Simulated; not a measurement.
# TiH+ (quintet): correlated methods under varied settings at distance Ti1–H2 = 7.545 Å, part 2 of 2

Gaussian basis; the settings change from run to run.

### Step 5. CCSD on ROHF/def2-mTZVP

File in.yaml:

```yaml
crystal:
  periodic: [false, false, false]
  atoms:
    - {symbol: Ti, position_ang: [0.000000, 0.000000, 0.000000]}
    - {symbol: H, position_ang: [0.000000, 0.000000, 7.545000]}
basis:
  gaussian: {orbitals: def2-mTZVP, fitting: {mean_field: def2-universal-jkfit}}
total_charge: 1
magnetization: {spin_polarized: false, initial_magnetization: 4}
correlation: {method: ccsd, electrons: outside_noble_gas}
output: {forces: true}
```

On the command line:

```
> dft run in.yaml --threads 1 --pin off --events-out ev --progress --plain --max-ram 2393MiB
```

What it wrote:

```text
Functional definition: HF
  name "HF"
  cite "Fock, Z. Phys. 61, 126 (1930) doi:10.1007/BF01340294"
  parent pbe
  exchange = exact_x
  correlation = 0
282 factors; integrals over basis functions are off by at most 1.5e0 eV
mean field evaluation 1: about -23093.1410 eV, gradient 1.4e1 eV
mean field evaluation 2: about -23093.8960 eV, gradient 3.0e0 eV
mean field evaluation 4: about -23093.9463 eV, gradient 2.9e-1 eV
mean field evaluation 8: about -23093.9533 eV, gradient 1.8e-6 eV
mean field evaluation 16: about -23093.9533 eV, gradient 1.1e-5 eV
mean field evaluation 32: about -23093.2204 eV, gradient 1.5e-1 eV
mean field evaluation 64: about -23093.6443 eV, gradient 2.8e-5 eV
mean field evaluation 96: about -23093.9533 eV, gradient 2.8e-10 eV
mean field evaluation 128: about -23093.9533 eV, gradient 4.2e-9 eV
mean field evaluation 160: about -23093.4904 eV, gradient 2.2e0 eV
mean field evaluation 192: about -23093.6385 eV, gradient 6.9e-1 eV
mean field evaluation 224: about -23093.6443 eV, gradient 4.4e-4 eV
mean field evaluation 256: about -23093.9533 eV, gradient 9.6e-3 eV
mean field evaluation 288: about -23093.2209 eV, gradient 6.3e-2 eV
mean field evaluation 320: about -23092.7295 eV, gradient 4.8e-2 eV
mean field evaluation 352: about -23093.3601 eV, gradient 4.3e0 eV
mean field evaluation 384: about -23093.2013 eV, gradient 9.0e-1 eV
mean field evaluation 416: about -23092.9232 eV, gradient 3.2e0 eV
mean field evaluation 448: about -23093.9104 eV, gradient 3.0e0 eV
mean field evaluation 480: about -23093.6442 eV, gradient 1.8e-1 eV
mean field evaluation 512: about -23093.4994 eV, gradient 1.4e0 eV
mean field evaluation 544: about -23092.7296 eV, gradient 3.1e-3 eV
mean field evaluation 576: about -23093.9533 eV, gradient 1.9e-3 eV
mean field evaluation 608: about -23093.6443 eV, gradient 4.7e-4 eV
mean field evaluation 640: about -23093.4835 eV, gradient 3.1e-3 eV
mean field evaluation 672: about -23092.7296 eV, gradient 1.1e-3 eV
mean field evaluation 704: about -23093.9533 eV, gradient 2.4e-3 eV
mean field evaluation 736: about -23093.4835 eV, gradient 4.7e-3 eV
mean field evaluation 768: about -23092.2179 eV, gradient 5.9e0 eV
mean field evaluation 800: about -23092.7352 eV, gradient 7.3e0 eV
mean field evaluation 832: about -23089.3806 eV, gradient 2.9e0 eV
mean field evaluation 864: about -23087.6503 eV, gradient 5.9e0 eV
mean field evaluation 896: about -23090.0249 eV, gradient 8.7e-1 eV
mean field evaluation 928: about -23092.7276 eV, gradient 4.9e-2 eV
mean field evaluation 960: about -23093.9533 eV, gradient 3.0e-3 eV
mean field evaluation 992: about -23093.9533 eV, gradient 1.3e-4 eV
mean field evaluation 1024: about -23093.0262 eV, gradient 7.6e0 eV
mean field evaluation 1056: about -23092.7269 eV, gradient 3.6e-1 eV
mean field evaluation 1088: about -23093.9533 eV, gradient 2.5e-2 eV
mean field -23093.95330650 eV, -848.6871303700 hartree, gradient 6.0e-11 eV, S^2 6.000000; 24 other end points of the search recorded, 0 dependent functions left out
mean field evaluation 1120: about -23093.9555 eV, gradient 5.7e-4 eV
mean field evaluation 1152: about -23093.6569 eV, gradient 7.8e-5 eV
mean field evaluation 1184: about -23093.4860 eV, gradient 1.9e-1 eV
determinant -23093.95330650 eV, -848.6871303700 hartree, with singles and doubles -23094.12255455 eV, -848.6933501212 hartree
determinant -23093.64432798 eV, -848.6757756190 hartree, with singles and doubles -23094.06889868 eV, -848.6913783044 hartree
determinant -23093.48345534 eV, -848.6698636584 hartree, with singles and doubles -23093.91257328 eV, -848.6856334518 hartree
determinant -23093.22101421 eV, -848.6602191250 hartree, with singles and doubles -23093.85024851 eV, -848.6833430587 hartree
determinant -23093.22101258 eV, -848.6602190648 hartree, with singles and doubles -23093.85041064 eV, -848.6833490171 hartree
determinant -23092.72958309 eV, -848.6421593643 hartree, with singles and doubles -23092.81924249 eV, -848.6454542863 hartree
determinant -23092.72958125 eV, -848.6421592966 hartree, with singles and doubles -23092.70200347 eV, -848.6411458321 hartree
determinant -23092.41388294 eV, -848.6305575977 hartree, with singles and doubles -23092.74573714 eV, -848.6427530148 hartree
determinant -23092.41388109 eV, -848.6305575299 hartree, with singles and doubles -23092.74510919 eV, -848.6427299379 hartree
determinant -23093.95330650 eV, -848.6871303700 hartree, with singles and doubles -23094.12901182 eV, -848.6935874216 hartree
determinant -23093.64432798 eV, -848.6757756190 hartree, with singles and doubles -23094.09189097 eV, -848.6922232553 hartree
determinant -23093.48345534 eV, -848.6698636584 hartree, with singles and doubles -23093.92223576 eV, -848.6859885414 hartree
determinant -23093.22101421 eV, -848.6602191250 hartree, with singles and doubles -23093.85477883 eV, -848.6835095451 hartree
determinant -23093.22101258 eV, -848.6602190648 hartree, with singles and doubles -23093.85477555 eV, -848.6835094245 hartree
determinant -23092.72958309 eV, -848.6421593643 hartree, with singles and doubles -23092.70199962 eV, -848.6411456903 hartree
determinant -23093.95330650 eV, -848.6871303700 hartree, with singles and doubles -23094.12901212 eV, -848.6935874326 hartree
determinant -23093.64432798 eV, -848.6757756190 hartree, with singles and doubles -23094.11242147 eV, -848.6929777374 hartree
determinant -23093.48345534 eV, -848.6698636584 hartree, with singles and doubles -23093.92224964 eV, -848.6859890517 hartree
determinant -23093.22101421 eV, -848.6602191250 hartree, with singles and doubles -23093.86403743 eV, -848.6838497925 hartree
determinant -23093.22101258 eV, -848.6602190648 hartree, with singles and doubles -23093.86403540 eV, -848.6838497178 hartree
9 core orbitals not correlated: weight in the atoms' cores, before any rotation towards them, 1.000 or more for the frozen orbitals, at most 0.000 for the correlated occupied ones
reference -23093.95330650 eV, -848.6871303700 hartree; 4, 0 occupied and 23, 27 virtual orbitals, 282 factors
second order -0.12947382 eV of doubles, -0.00000000 eV of singles
cycle   1  -0.17570585 eV  change   -2.2e-7 eV  update   2.8e-6
cycle   2  -0.17570607 eV  change   -2.3e-7 eV  update   1.2e-6
cycle   3  -0.17570617 eV  change   -9.7e-8 eV  update   2.3e-7
cycle   4  -0.17570619 eV  change   -1.8e-8 eV  update   3.6e-8
cycle   5  -0.17570619 eV  change   -5.8e-9 eV  update   4.8e-9
cycle   6  -0.17570620 eV  change  -2.1e-10 eV  update   2.5e-9
cycle   7  -0.17570619 eV  change   4.0e-10 eV  update   2.2e-9
cycle   8  -0.17570620 eV  change  -4.3e-10 eV  update   1.7e-9
cycle   9  -0.17570619 eV  change   5.7e-10 eV  update   1.3e-9
cycle  10  -0.17570619 eV  change   2.1e-10 eV  update   1.2e-9
cycle  11  -0.17570619 eV  change  -5.6e-10 eV  update   1.0e-9
cycle  12  -0.17570619 eV  change   2.5e-10 eV  update   1.1e-9
cycle  13  -0.17570619 eV  change   6.1e-11 eV  update  6.6e-10
cycle  14  -0.17570619 eV  change  -8.6e-11 eV  update  6.7e-10
cycle  15  -0.17570619 eV  change   5.5e-11 eV  update  4.0e-10
the calculation of the forces begins
Total energy: -23094.12901269 eV, -848.6935874535 hartree
Atom 0 at     0.000000     0.000000     0.000000 Å, force    -0.000000     0.000000     0.000014 eV/Å
Atom 1 at     0.000000     0.000000     7.545000 Å, force    -0.000000     0.000000    -0.000014 eV/Å
Dipole moment:     0.000000     0.000000    -0.328010 e Å
```

It took 7 s on 1 thread of Arm Neoverse V1, shared host.

From the report: correlation -0.1757 eV; T1 0.003; largest double amplitude 0.03.

### Step 6. MRCISD+Q(relaxed)(4,7)/def2-SVPD

File in.yaml:

```yaml
crystal:
  periodic: [false, false, false]
  atoms:
    - {symbol: Ti, position_ang: [0.000000, 0.000000, 0.000000]}
    - {symbol: H, position_ang: [0.000000, 0.000000, 7.545000]}
basis:
  gaussian: {orbitals: def2-SVPD}
total_charge: 1
magnetization: {spin_polarized: false, initial_magnetization: 4}
correlation: {method: fic_mrcisd_q_relaxed, electrons: outside_noble_gas, active_space: {window: {electrons: 4, orbitals: 7}}}
```

Same command.

What it wrote:

```text
Functional definition: HF
  name "HF"
  cite "Fock, Z. Phys. 61, 126 (1930) doi:10.1007/BF01340294"
  parent pbe
  exchange = exact_x
  correlation = 0
437 factors; integrals over basis functions are off by at most 1.5e-4 eV
mean field evaluation 1: about -23090.4962 eV, gradient 9.1e0 eV
mean field evaluation 2: about -23090.5027 eV, gradient 9.1e0 eV
mean field evaluation 4: about -23091.0581 eV, gradient 4.5e-1 eV
mean field evaluation 8: about -23091.0591 eV, gradient 2.6e-1 eV
mean field evaluation 16: about -23087.7507 eV, gradient 2.0e1 eV
mean field evaluation 32: about -23090.8232 eV, gradient 1.8e0 eV
mean field evaluation 64: about -23091.0629 eV, gradient 4.5e-2 eV
mean field evaluation 96: about -23091.0630 eV, gradient 5.7e-4 eV
mean field evaluation 128: about -23091.0630 eV, gradient 2.5e-4 eV
mean field evaluation 160: about -23091.0630 eV, gradient 1.2e-5 eV
mean field evaluation 192: about -23091.0631 eV, gradient 6.3e-3 eV
mean field evaluation 224: about -23090.7519 eV, gradient 8.5e-1 eV
mean field evaluation 256: about -23091.0624 eV, gradient 1.2e-1 eV
mean field evaluation 288: about -23090.7475 eV, gradient 4.3e-1 eV
mean field evaluation 320: about -23091.0349 eV, gradient 2.2e0 eV
mean field evaluation 352: about -23091.0630 eV, gradient 9.5e-3 eV
mean field evaluation 384: about -23091.0630 eV, gradient 1.6e-5 eV
mean field evaluation 416: about -23090.9100 eV, gradient 2.3e0 eV
mean field evaluation 448: about -23091.0630 eV, gradient 1.6e-3 eV
mean field evaluation 480: about -23091.0632 eV, gradient 1.2e-2 eV
mean field evaluation 512: about -23091.0627 eV, gradient 8.4e-2 eV
mean field evaluation 544: about -23091.0631 eV, gradient 9.2e-3 eV
mean field evaluation 576: about -23091.0630 eV, gradient 2.8e-3 eV
mean field -23091.06303562 eV, -848.5809148744 hartree, gradient 3.1e-6 eV, S^2 6.000000; 27 other end points of the search recorded, 0 dependent functions left out
reference -23091.06303562 eV, -848.5809148744 hartree; 13, 9 occupied and 29, 33 virtual orbitals, 437 factors
state -23091.14397740 eV, -848.5838894298 hartree
contracted CI cycle   1: correlation 0.00000000 eV, 0.0000000000 hartree, residual 2.82e0 eV
contracted CI cycle   2: correlation -0.13051822 eV, -0.0047964560 hartree, residual 2.23e-1 eV
contracted CI cycle   3: correlation -0.13182107 eV, -0.0048443351 hartree, residual 7.85e-2 eV
contracted CI cycle   4: correlation -0.13206286 eV, -0.0048532207 hartree, residual 4.24e-2 eV
contracted CI cycle   5: correlation -0.13209449 eV, -0.0048543831 hartree, residual 1.30e-2 eV
contracted CI cycle   6: correlation -0.13209841 eV, -0.0048545270 hartree, residual 3.36e-3 eV
contracted CI cycle   7: correlation -0.13209871 eV, -0.0048545380 hartree, residual 1.15e-3 eV
contracted CI cycle   8: correlation -0.13209874 eV, -0.0048545392 hartree, residual 1.66e-4 eV
state -23091.14397740 eV, -848.5838894298 hartree; corrected -23091.27640678 eV, -848.5887561199 hartree
the orbitals are reached from a further start. From the first start the search ends at -23091.14397712 eV, -848.5838894195 hartree
Total energy: -23091.27640678 eV, -848.5887561199 hartree
```

Wall time 11 s (1 thread of Arm Neoverse V1, shared host).

From the report: 35 determinants; active occupations 1.00, 1.00, 1.00, 1.00, 0.00, 0.00, 0.00.

### Step 7. The runs in one table

 † marks a result that the program doubts.

```tsv
level	correlated	functions	energy (eV)	time
MRCISD+Q(relaxed)(4,7)/STO-3G †	outside noble gas	19	-22855.0627	1.7 s
BCCD(T)/def2-SVP (on r2SCAN orbitals) †	all	36	-23095.1831	2.6 min
NEVPT2(4,6)/6-31G*	valence	38	-23097.0979	3.2 s
CCSD on ROHF/def2-mTZVP	outside noble gas	36	-23094.1290	7 s
MRCISD+Q(relaxed)(4,7)/def2-SVPD	outside noble gas	42	-23091.2764	11 s
```

### Step 8. Outcome

This closing draws on all 2 parts.

| quantity | value |
| --- | --- |
| runs | 5 |
| quickest | MRCISD+Q(relaxed)(4,7)/STO-3G †, 1.7 s |
| slowest | BCCD(T)/def2-SVP (on r2SCAN orbitals) †, 2.6 min |

What this shows: Total energies in different bases, with other cores or another treatment of relativity can't be set against each other. BCCD(T)/def2-SVP (on r2SCAN orbitals) † took 94 times as long as MRCISD+Q(relaxed)(4,7)/STO-3G †; the jobs differ in more than the method.
